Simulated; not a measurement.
**SrPb2N2: energies, forces and stress near the listed structure**

How do energy, forces, pressure and gap of SrPb2N2 change under further strains and shifts, swapped elements? Each case is one self-consistent run.

Method: DFT PBE, scalar-relativistic, plane waves, PAW.

1 further run of the same task is left out (it didn't finish).

### Step 1. The starting structure

The structure is trigonal, space group P-3m1 (No. 164). Conventional cell: a = 3.582 Å, b = 3.582 Å, c = 9.485 Å, α = 90.00°, β = 90.00°, γ = 120.00°. Sr (site symmetry -3m) has 6 N at 2.64 Å as nearest neighbours. Pb (site symmetry 3m) is surrounded by 3 N at 2.43 Å. N (site symmetry 3m) is surrounded by 3 Pb at 2.43 Å and 3 Sr at 2.64 Å.

Coordinates:

```
Sr Pb N
1.0
     3.58243    0.00000    0.00000
    -1.79121    3.10247    0.00000
     0.00000    0.00000    9.48496
Sr Pb N
1 2 2
Direct
  0.00000 0.00000 0.50000
  0.66667 0.33333 0.19386
  0.33333 0.66667 0.80614
  0.66667 0.33333 0.67233
  0.33333 0.66667 0.32767
```

The structure comes from the Materials Project (structure only).

### Step 2. One element swapped, cell strained: N → Bi, first probe

What differs from the listed cell: Bi takes all sites of N, and lengths are scaled by 1.147 as a first guess of the size; strain xx, yy, zz, yz, xz, xy = -3.4, -3.4, -3.4, +0.0, +0.0, +0.0 %.

input.yaml

```yaml
crystal:
  lattice:
    - [3.9707574575, 0.0, 0.0]
    - [-1.9853787288, 3.4387768305, 0.0]
    - [0.0, 0.0, 10.5131173876]
  atoms:
    - { symbol: Sr, position: [0.0, 0.0, 0.5] }
    - { symbol: Pb, position: [0.6666666667, 0.3333333333, 0.19386487] }
    - { symbol: Pb, position: [0.3333333333, 0.6666666667, 0.80613513] }
    - { symbol: Bi, position: [0.6666666667, 0.3333333333, 0.67232873] }
    - { symbol: Bi, position: [0.3333333333, 0.6666666667, 0.32767127] }
basis:
  ecutwfc: 420
kpoints:
  mp_grid: { grid: [6, 6, 2] }
hamiltonian:
  xc: pbe
scf:
  occupations: { method: gaussian, width: 0.1 }
output:
  forces: true
  stress: true
  eigenvalues: true
```

Run with:

```console
$ dft run input.yaml --threads 1 --pin off --max-ram 1331MiB --backend cpu --events-out ev --progress --plain --runs-dir out
```

What it wrote, shortened:

```text
Warning: RAYON_NUM_THREADS=1 ignored (pool sized by the plan → 1); use --threads N
[...]
Pseudopotentials: kind: paw
Pseudopotential: Sr, paw, valence charge 10, recommended cutoff 420 eV (normal), Sr.paw
Pseudopotential: Pb, paw, valence charge 14, recommended cutoff 420 eV (normal), Pb.paw
Pseudopotential: Bi, paw, valence charge 15, recommended cutoff 420 eV (normal), Bi.paw
Functional definition: PBE
[...]
Crystal: 5 atoms, lattice volume = 143.552 Å³
Basis set: ecut = 420 eV, 2819 PW (Γ), exchange–correlation on 54×54×144 points (8 copies of the dense FFT grid, shifted against one another)
Bands: 41, of which v1, the nominal top of the filled ones, is band 34 counted from 1 (33 counted from 0)
Symmetry: 12 space group operations
Space group: P-3m1 (ITA 164), of the structure as read, at distance tolerance 5.2e-5 Å
k-points: 14 of 72
[...]
SCF iter   1: F=—  HF=-52145.821777 eV  |F-HF|=—  |Δ(HF+E_count)|=         —  Δρ=2.47e-3  dr2=1.20e-2  ethr=1.77e-3  ⟨swp⟩=10.8  Hψ=3262  notcnv=0
[...]
SCF iter   7: F=-52145.823009 eV  HF=-52145.823009 eV  |F-HF|=1.29e-9  |Δ(HF+E_count)|=   4.62e-8  Δρ=5.46e-6  dr2=3.91e-8  ethr=1.47e-10  ⟨swp⟩=11.1  Hψ=2975  notcnv=0
[...]
SCF converged after 7 iterations
Free energy (F): -52145.823009 eV
[...]
E sigma→0 (E₀):  -52145.821152 eV
Entropy (-TS):   -0.003714 eV (-0.743 meV/atom)
Fermi energy:    12.753924 eV
[...]
--- Forces (eV/Å), atoms counted from 1 ---
  atom   1  Sr     0.00000000    -0.00000000     0.00000000
  atom   2  Pb     0.00000000    -0.00000000    -4.92889870
  atom   3  Pb    -0.00000000     0.00000000     4.92889870
  atom   4  Bi     0.00000000    -0.00000000    -1.79647523
  atom   5  Bi    -0.00000000     0.00000000     1.79647523
[...]
--- Stress (GPa, compression-positive) ---
       35.595034       0.000000      -0.000000
        0.000000      35.595034       0.000000
       -0.000000       0.000000      27.559554
  P = ⅓ Tr σ = 32.9165 GPa (329.165 kbar)
--- Band table (eV; the first three rows and the last of 14) ---
[...]
```

It took 10 s on 1 thread of an Arm CPU, shared host; peak memory 0.42 GiB.

### Step 3. One element swapped, cell strained: N → Bi

input.yaml: that of step 2 with these lines changed.

```diff
@@ -14,3 +14,3 @@
 kpoints:
-  mp_grid: { grid: [6, 6, 2] }
+  mp_grid: { grid: [12, 12, 4] }
 hamiltonian:
@@ -23 +23,5 @@
   eigenvalues: true
+  write_density: true
+  write_potential: true
+  elf: true
+  volumetric_format: npy
```

Run with:

```console
$ dft run input.yaml --threads 1 --pin off --max-ram 1331MiB --backend cpu --events-out ev --progress --plain --runs-dir out
```

What it wrote, shortened:

```text
Warning: RAYON_NUM_THREADS=1 ignored (pool sized by the plan → 1); use --threads N
[...]
[... 5 set-up lines as earlier in the session ...]
[...]
Crystal: 5 atoms, lattice volume = 143.552 Å³
Basis set: ecut = 420 eV, 2819 PW (Γ), exchange–correlation on 54×54×144 points (8 copies of the dense FFT grid, shifted against one another)
Bands: 41, of which v1, the nominal top of the filled ones, is band 34 counted from 1 (33 counted from 0)
[... 2 set-up lines as earlier in the session ...]
k-points: 69 of 576
[...]
SCF iter   1: F=—  HF=-52145.842017 eV  |F-HF|=—  |Δ(HF+E_count)|=         —  Δρ=2.53e-3  dr2=1.54e-2  ethr=1.77e-3  ⟨swp⟩=10.4  Hψ=16056  notcnv=0
[...]
SCF iter   8: F=-52145.842765 eV  HF=-52145.842765 eV  |F-HF|=3.13e-8  |Δ(HF+E_count)|=   8.04e-8  Δρ=2.55e-6  dr2=4.81e-8  ethr=1.47e-10  ⟨swp⟩=16.9  Hψ=24684  notcnv=0
[...]
SCF converged after 8 iterations
Free energy (F): -52145.842765 eV
[...]
E sigma→0 (E₀):  -52145.842271 eV
Entropy (-TS):   -0.000988 eV (-0.198 meV/atom)
Fermi energy:    12.710410 eV
[...]
--- Forces (eV/Å), atoms counted from 1 ---
  atom   1  Sr     0.00000000     0.00000000     0.00000000
  atom   2  Pb     0.00000000    -0.00000000    -4.99083269
  atom   3  Pb    -0.00000000     0.00000000     4.99083269
  atom   4  Bi    -0.00000000    -0.00000000    -1.82749323
  atom   5  Bi    -0.00000000     0.00000000     1.82749323
[...]
--- Stress (GPa, compression-positive) ---
       35.436996       0.000000      -0.000000
        0.000000      35.436996       0.000000
       -0.000000       0.000000      27.973374
  P = ⅓ Tr σ = 32.9491 GPa (329.491 kbar)
--- Band table (eV; the first three rows and the last of 69) ---
[...]
```

It took 63 s on 1 thread of an Arm CPU, shared host; peak memory 0.56 GiB.

Density in a lattice plane of the grid's cell (edges 3.97 and 10.51 Å, at 0.333 of the third edge), which holds Pb and Bi.

Ten even steps from ' ' (0.01 e/Å³) to '@' (8.98 e/Å³):
```
                    
                    
                    
                    
            ....    
          ::**##==  
          ::**##==  
            ..::..  
                    
                    
                    
                    
                    
                    
          ..----..  
          ::%%@@==  
          ..==++::  
                    
                    
                    
```
Columns run along the first of these edges and rows up along the second, over one cell in 10 and 20 even steps from the bottom left corner. Atoms in the plane (fractional): Pb at (0.67, 0.19), Bi at (0.67, 0.67).

ELF in the same plane.

Ten even steps from '0' (0.00) to '9' (0.60):
```
2553100000
6887410002
6776532224
5665566665
6445766667
7446751147
7437751147
5113887678
1221389995
2452136741
1232111111
5555432224
7777743246
7777644445
6666554355
5445640026
6215762157
6104887788
2001599997
0000012310
```
Columns run along the first of these edges and rows up along the second, over one cell in 10 and 20 even steps from the bottom left corner. Atoms in the plane (fractional): Pb at (0.67, 0.19), Bi at (0.67, 0.67).

Both are smooth fields of the valence electrons: close to the nuclei they are not physical.

Maxima of ELF outside the ion cores: 0.63 beside Bi, off the lines to its neighbours, 1.5 Å from Bi; 0.60 beside Pb, off the lines to its neighbours, 1.5 Å from Pb.

### Step 4. A distortion that keeps the symmetry

Against the listed cell: strain xx, yy, zz, yz, xz, xy = +0.4, +0.4, +9.4, +0.0, +0.0, +0.0 %; atoms moved by 0.25 Å root mean square, at most 0.31 Å.

input.yaml

```yaml
crystal:
  lattice:
    - [3.597474149, 0.0, 0.0]
    - [-1.7987370745, 3.1155040025, 0.0]
    - [0.0, 0.0, 10.3784459694]
  atoms:
    - { symbol: Sr, position: [0.0, 0.0, 0.5] }
    - { symbol: Pb, position: [0.6666666667, 0.3333333333, 0.167706018] }
    - { symbol: Pb, position: [0.3333333333, 0.6666666667, 0.832293982] }
    - { symbol: "N", position: [0.6666666667, 0.3333333333, 0.7047711463] }
    - { symbol: "N", position: [0.3333333333, 0.6666666667, 0.2952288537] }
basis:
  ecutwfc: 420
kpoints:
  mp_grid: { grid: [12, 12, 4] }
hamiltonian:
  xc: pbe
scf:
  occupations: { method: gaussian, width: 0.05 }
output:
  forces: true
  stress: true
  eigenvalues: true
```

Run with:

```console
$ dft run input.yaml --threads 1 --pin off --max-ram 1331MiB --backend cpu --events-out ev --progress --plain --runs-dir out
```

What it wrote, shortened:

```text
Warning: RAYON_NUM_THREADS=1 ignored (pool sized by the plan → 1); use --threads N
[...]
[... 3 set-up lines as earlier in the session ...]
Pseudopotential: N, paw, valence charge 5, recommended cutoff 420 eV (normal), N.paw
[... 1 set-up line as earlier in the session ...]
[...]
Crystal: 5 atoms, lattice volume = 116.321 Å³
Basis set: ecut = 420 eV, 2255 PW (Γ), exchange–correlation on 50×50×144 points (8 copies of the dense FFT grid, shifted against one another)
Bands: 29, of which v1, the nominal top of the filled ones, is band 24 counted from 1 (23 counted from 0)
[... 1 set-up line as earlier in the session ...]
Space group: P-3m1 (ITA 164), of the structure as read, at distance tolerance 4.9e-5 Å
k-points: 69 of 576
[...]
SCF iter   1: F=—  HF=-28124.291089 eV  |F-HF|=—  |Δ(HF+E_count)|=         —  Δρ=2.32e-3  dr2=4.83e-2  ethr=1.77e-3  ⟨swp⟩=9.6  Hψ=11903  notcnv=0
[...]
SCF iter   7: F=-28124.285920 eV  HF=-28124.285920 eV  |F-HF|=2.39e-9  |Δ(HF+E_count)|=   1.95e-7  Δρ=3.57e-6  dr2=1.61e-8  ethr=2.08e-10  ⟨swp⟩=7.1  Hψ=9383  notcnv=0
[...]
SCF converged after 7 iterations
Free energy (F): -28124.285920 eV
[...]
E sigma→0 (E₀):  -28124.285920 eV
Fermi energy:    8.536618 eV
[...]
--- Forces (eV/Å), atoms counted from 1 ---
  atom   1  Sr     0.00000000    -0.00000000     0.00000000
  atom   2  Pb     0.00000000     0.00000000     1.40321328
  atom   3  Pb     0.00000000    -0.00000000    -1.40321328
  atom   4  N     -0.00000000     0.00000000    -0.72889380
  atom   5  N     -0.00000000    -0.00000000     0.72889380
[...]
--- Stress (GPa, compression-positive) ---
       -0.769128       0.000000      -0.000000
       -0.000000      -0.769128      -0.000000
        0.000000      -0.000000     -16.670946
  P = ⅓ Tr σ = -6.0697 GPa (-60.697 kbar)
--- Band table (eV; the first three rows and the last of 69) ---
[... band rows left out ...]
[...]
```

It took 25 s on 1 thread of an Arm CPU, shared host; peak memory 0.47 GiB.

### Step 5. Changing settings: occupations.method fermi_dirac, occupations.width 0.1

input.yaml: that of step 4 with these lines changed.

```diff
@@ -18,6 +18,6 @@
 scf:
-  occupations: { method: gaussian, width: 0.05 }
+  occupations: { method: fermi_dirac, width: 0.1 }
 output:
   forces: true
+  eigenvalues: true
   stress: true
-  eigenvalues: true
```

Run with:

```console
$ dft run input.yaml --threads 1 --pin off --max-ram 1331MiB --backend cpu --events-out ev --progress --plain --runs-dir out
```

What it wrote, shortened:

```text
Warning: RAYON_NUM_THREADS=1 ignored (pool sized by the plan → 1); use --threads N
[...]
[... 5 set-up lines as earlier in the session ...]
[...]
Crystal: 5 atoms, lattice volume = 116.321 Å³
Basis set: ecut = 420 eV, 2255 PW (Γ), exchange–correlation on 50×50×144 points (8 copies of the dense FFT grid, shifted against one another)
Bands: 29, of which v1, the nominal top of the filled ones, is band 24 counted from 1 (23 counted from 0)
[... 2 set-up lines as earlier in the session ...]
k-points: 69 of 576
[...]
SCF iter   1: F=—  HF=-28124.291515 eV  |F-HF|=—  |Δ(HF+E_count)|=         —  Δρ=2.30e-3  dr2=4.87e-2  ethr=1.77e-3  ⟨swp⟩=9.3  Hψ=11748  notcnv=0
[...]
SCF iter   7: F=-28124.286292 eV  HF=-28124.286292 eV  |F-HF|=6.13e-9  |Δ(HF+E_count)|=   2.62e-7  Δρ=3.73e-6  dr2=2.48e-8  ethr=2.08e-10  ⟨swp⟩=7.8  Hψ=10318  notcnv=0
[...]
SCF converged after 7 iterations
Free energy (F): -28124.286292 eV
[...]
E sigma→0 (E₀):  -28124.285416 eV
Entropy (-TS):   -0.001752 eV (-0.350 meV/atom)
Fermi energy:    8.741650 eV
[...]
--- Forces (eV/Å), atoms counted from 1 ---
  atom   1  Sr     0.00000000    -0.00000000     0.00000000
  atom   2  Pb    -0.00000000     0.00000000     1.40231250
  atom   3  Pb     0.00000000    -0.00000000    -1.40231250
  atom   4  N      0.00000000     0.00000000    -0.72864557
  atom   5  N      0.00000000    -0.00000000     0.72864557
[...]
--- Stress (GPa, compression-positive) ---
       -0.763276       0.000000       0.000000
       -0.000000      -0.763276      -0.000000
       -0.000000      -0.000000     -16.665564
  P = ⅓ Tr σ = -6.0640 GPa (-60.640 kbar)
--- Band table (eV; the first three rows and the last of 69) ---
[...]
```

Run time: 26 s. Hardware: 1 thread of an Arm CPU, shared host; peak memory 0.47 GiB.

```tsv
run	ending	energy change	pressure (GPa)	gap (eV)	force (eV/Å)	cycles	time
step 4	converged	0	-6.1	0.53	1.40	7	25 s
variant	converged	+0.1 meV/atom (σ→0)	-6.1	0.53	1.40	7	26 s
```

Changing the smearing hardly moves the energy: +0.1 meV/atom.

### Step 6. Substitution of an element, cell strained: Pb → Ge, first probe

Against the listed cell: Ge takes all sites of Pb, and lengths are scaled by 0.950 as a first guess of the size; strain xx, yy, zz, yz, xz, xy = +1.6, +1.6, +0.1, +0.0, +0.0, +0.0 %; atoms moved by 0.25 Å root mean square, at most 0.40 Å.

input.yaml

```yaml
crystal:
  lattice:
    - [3.4594103829, 0.0, 0.0]
    - [-1.7297051915, 2.9959372737, 0.0]
    - [0.0, 0.0, 9.0240395878]
  atoms:
    - { symbol: Sr, position: [0.0, 0.0, 0.5] }
    - { symbol: Ge, position: [0.6666666667, 0.3333333333, 0.2355175382] }
    - { symbol: Ge, position: [0.3333333333, 0.6666666667, 0.7644824618] }
    - { symbol: "N", position: [0.6666666667, 0.3333333333, 0.6709681605] }
    - { symbol: "N", position: [0.3333333333, 0.6666666667, 0.3290318395] }
basis:
  ecutwfc: 420
kpoints:
  mp_grid: { grid: [6, 6, 2] }
hamiltonian:
  xc: pbe
scf:
  occupations: { method: gaussian, width: 0.1 }
output:
  forces: true
  stress: true
  eigenvalues: true
```

Run with:

```console
$ dft run input.yaml --threads 1 --pin off --max-ram 1331MiB --backend cpu --events-out ev --progress --plain --runs-dir out
```

What it wrote, shortened:

```text
[...]
SCF converged after 8 iterations
Free energy (F): -12901.361588 eV
[...]
E sigma→0 (E₀):  -12901.361572 eV
Entropy (-TS):   -0.000032 eV (-0.006 meV/atom)
Fermi energy:    7.966868 eV
[...]
--- Forces (eV/Å), atoms counted from 1 ---
  atom   1  Sr     0.00000000    -0.00000000     0.00000000
  atom   2  Ge     0.00000000     0.00000000    -3.04242595
  atom   3  Ge     0.00000000    -0.00000000     3.04242595
  atom   4  N      0.00000000    -0.00000000    -1.01377553
  atom   5  N     -0.00000000     0.00000000     1.01377553
[...]
--- Stress (GPa, compression-positive) ---
        1.889808      -0.000000       0.000000
       -0.000000       1.889808      -0.000000
       -0.000000      -0.000000      18.727495
  P = ⅓ Tr σ = 7.5024 GPa (75.024 kbar)
--- Band table (eV; the first three rows and the last of 14) ---
[...]
```

Wall time 5 s (1 thread of an Arm CPU, shared host); peak memory 0.34 GiB.

### Step 7. Substitution of an element, cell strained: Pb → Ge

input.yaml: that of step 6 with these lines changed.

```diff
@@ -14,3 +14,3 @@
 kpoints:
-  mp_grid: { grid: [6, 6, 2] }
+  mp_grid: { grid: [12, 12, 4] }
 hamiltonian:
@@ -18,3 +18,3 @@
 scf:
-  occupations: { method: gaussian, width: 0.1 }
+  occupations: { method: gaussian, width: 0.02 }
 output:
```

Run with:

```console
$ dft run input.yaml --threads 1 --pin off --max-ram 1331MiB --backend cpu --events-out ev --progress --plain --runs-dir out
```

What it wrote, shortened:

```text
Warning: RAYON_NUM_THREADS=1 ignored (pool sized by the plan → 1); use --threads N
[...]
[... 2 set-up lines as earlier in the session ...]
Pseudopotential: Ge, paw, valence charge 14, recommended cutoff 420 eV (normal), Ge.paw
[... 2 set-up lines as earlier in the session ...]
[...]
Crystal: 5 atoms, lattice volume = 93.527 Å³
Basis set: ecut = 420 eV, 1825 PW (Γ), exchange–correlation on 48×48×128 points (8 copies of the dense FFT grid, shifted against one another)
Bands: 29, of which v1, the nominal top of the filled ones, is band 24 counted from 1 (23 counted from 0)
[... 1 set-up line as earlier in the session ...]
Space group: P-3m1 (ITA 164), of the structure as read, at distance tolerance 4.5e-5 Å
k-points: 69 of 576
[...]
SCF iter   1: F=—  HF=-12901.377529 eV  |F-HF|=—  |Δ(HF+E_count)|=         —  Δρ=6.81e-3  dr2=6.75e-2  ethr=1.77e-3  ⟨swp⟩=8.8  Hψ=10816  notcnv=0
[...]
SCF iter   8: F=-12901.361985 eV  HF=-12901.361985 eV  |F-HF|=1.20e-7  |Δ(HF+E_count)|=   5.52e-7  Δρ=6.72e-6  dr2=5.94e-8  ethr=2.08e-10  ⟨swp⟩=7.3  Hψ=9157  notcnv=0
[...]
SCF converged after 8 iterations
Free energy (F): -12901.361985 eV
[...]
E sigma→0 (E₀):  -12901.361985 eV
Fermi energy:    7.970776 eV
[...]
--- Forces (eV/Å), atoms counted from 1 ---
  atom   1  Sr     0.00000000     0.00000000     0.00000000
  atom   2  Ge    -0.00000000     0.00000000    -3.04552248
  atom   3  Ge    -0.00000000    -0.00000000     3.04552248
  atom   4  N     -0.00000000    -0.00000000    -1.01492639
  atom   5  N      0.00000000     0.00000000     1.01492639
[...]
--- Stress (GPa, compression-positive) ---
        1.862632      -0.000000       0.000000
       -0.000000       1.862632      -0.000000
       -0.000000      -0.000000      18.769277
  P = ⅓ Tr σ = 7.4982 GPa (74.982 kbar)
--- Band table (eV; the first three rows and the last of 69) ---
[...]
```

Wall time 22 s (1 thread of an Arm CPU, shared host); peak memory 0.43 GiB.

### Step 8. Summary of results

| step | case | energy (meV/atom) | pressure (GPa) | largest force (eV/Å) | gap on the mesh (eV) |
| --- | --- | --- | --- | --- | --- |
|  | listed cell, run earlier | 0 | 1.5 | 0.19 | 0.37 |
| 3 | one element swapped, cell strained: N → Bi | n/a | 32.9 | 4.99 | 0.00 |
| 4 | a distortion that keeps the symmetry | +251.5 | -6.1 | 1.40 | 0.53 |
| 7 | substitution of an element, cell strained: Pb → Ge | n/a | 7.5 | 3.05 | 0.42 |

Energies are counted from the listed cell, with the smearing taken to zero. Other atoms or functionals have another zero of energy (n/a). A gap of 0.00 means none on the mesh at this level.

In words: The listed cell carries 1.5 GPa and forces up to 0.19 eV/Å at this level, so it is not this functional's equilibrium. The comparable points lie above the listed cell. Spin-orbit coupling is left out, which matters for the bands of Bi, Pb.

The gaps are Kohn-Sham values of a semilocal functional, not quasiparticle or optical gaps. Such gaps usually fall short of the measured ones; spin-orbit coupling, left out here, narrows gaps with Bi, Pb, so the two errors partly cancel.
